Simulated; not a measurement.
Runs of the program on BiTe. Symmetry: Fm-3m, No. 225, cubic system. The conventional cell has a = 6.470 Å, b = 6.470 Å, c = 6.470 Å, α = 90.00°, β = 90.00°, γ = 90.00°. Bi (site symmetry m-3m) is surrounded by 6 Te at 3.23 Å. Around Te (site symmetry m-3m) lie 6 Bi at 3.23 Å.

| task | level | cell | k mesh | atoms under strain | gap on the mesh (eV) | pressure (GPa) | relaxed volume (Å³/atom) |
| --- | --- | --- | --- | --- | --- | --- | --- |
| phonons | PBEsol | as given | 5 × 5 × 5 | - | none | - | - |
| relaxation of cell and atoms | PBEsol+D4 | relaxed | 7 × 7 × 7 | - | none | 0.0 | 32.01 |
| relaxation of cell and atoms | revPBE+D4 | relaxed | 7 × 7 × 7 | - | none | 0.0 | (a) |
| elastic constants | PBEsol | as given | 5 × 5 × 5 | relaxed | none | -1.8 | - |
| relaxation of cell and atoms | revPBE+D3(BJ) | relaxed | 7 × 7 × 7 | - | none | 0.0 | (b) |
| relaxation of cell and atoms | RPBE+D4 | relaxed | 7 × 7 × 7 | - | none | 0.0 | 32.45 |
| relaxation of cell and atoms | PBEsol+D3(BJ) | relaxed | 7 × 7 × 7 | - | none | 0.0 | 31.47 |
| relaxation of cell and atoms | RPBE+D3(BJ) | relaxed | 7 × 7 × 7 | - | none | 0.0 | 26.42 |

Alike in all rows: potentials or basis built-in PAW; no spin polarisation; cutoff (eV) 420; smearing fermi-dirac 0.05 eV.

Q: Estimate the missing entries.

A: (a) 32.72; (b) 32.32.

Caveats: spin-orbit coupling is left out, which moves the levels of the heavy elements; the PAW data sets come from PBE, with cores solved anew for the run's functional, which leaves a small shift of forces and pressure; the plane-wave basis is chosen anew once the cell has moved, so the energies of steps on either side of that aren't comparable (some runs); pairwise dispersion overbinds metals, which lowers pressure and volume (some runs); elastic constants of metals need much finer meshes, so these are rough (some runs); the volume moved by over 15 % (some runs); the volume moved by -22 % from the deposited cell, more than functionals usually miss (some runs).

A k mesh can miss the band edges, and the runs leave out spin-orbit coupling on Bi, Te.

A gap of «none» marks a metal or a gap under the smearing width.

Runs at the PBE level aren't shown here.

Cost: 8 timed runs behind this needed 4.1 to 5.6 s of wall time each (median 4.6 s), on 2 threads of Arm Neoverse V1 or Arm Neoverse V2. For example: PBEsol+D3(BJ) cell relaxation, 4.1 s; RPBE+D4 cell relaxation, 4.2 s; revPBE+D4 cell relaxation, 4.6 s; revPBE+D3(BJ) cell relaxation, 4.7 s; PBEsol elastic-constant run, 5.5 s; RPBE+D3(BJ) cell relaxation, 5.6 s. Launch command: `dft run input.yaml --threads 2 --pin off --max-ram 5632MiB --backend cpu --events-out ev --progress --plain --runs-dir out`. Each time covers all that its run computed. The hosts were shared, and the program was a development build.
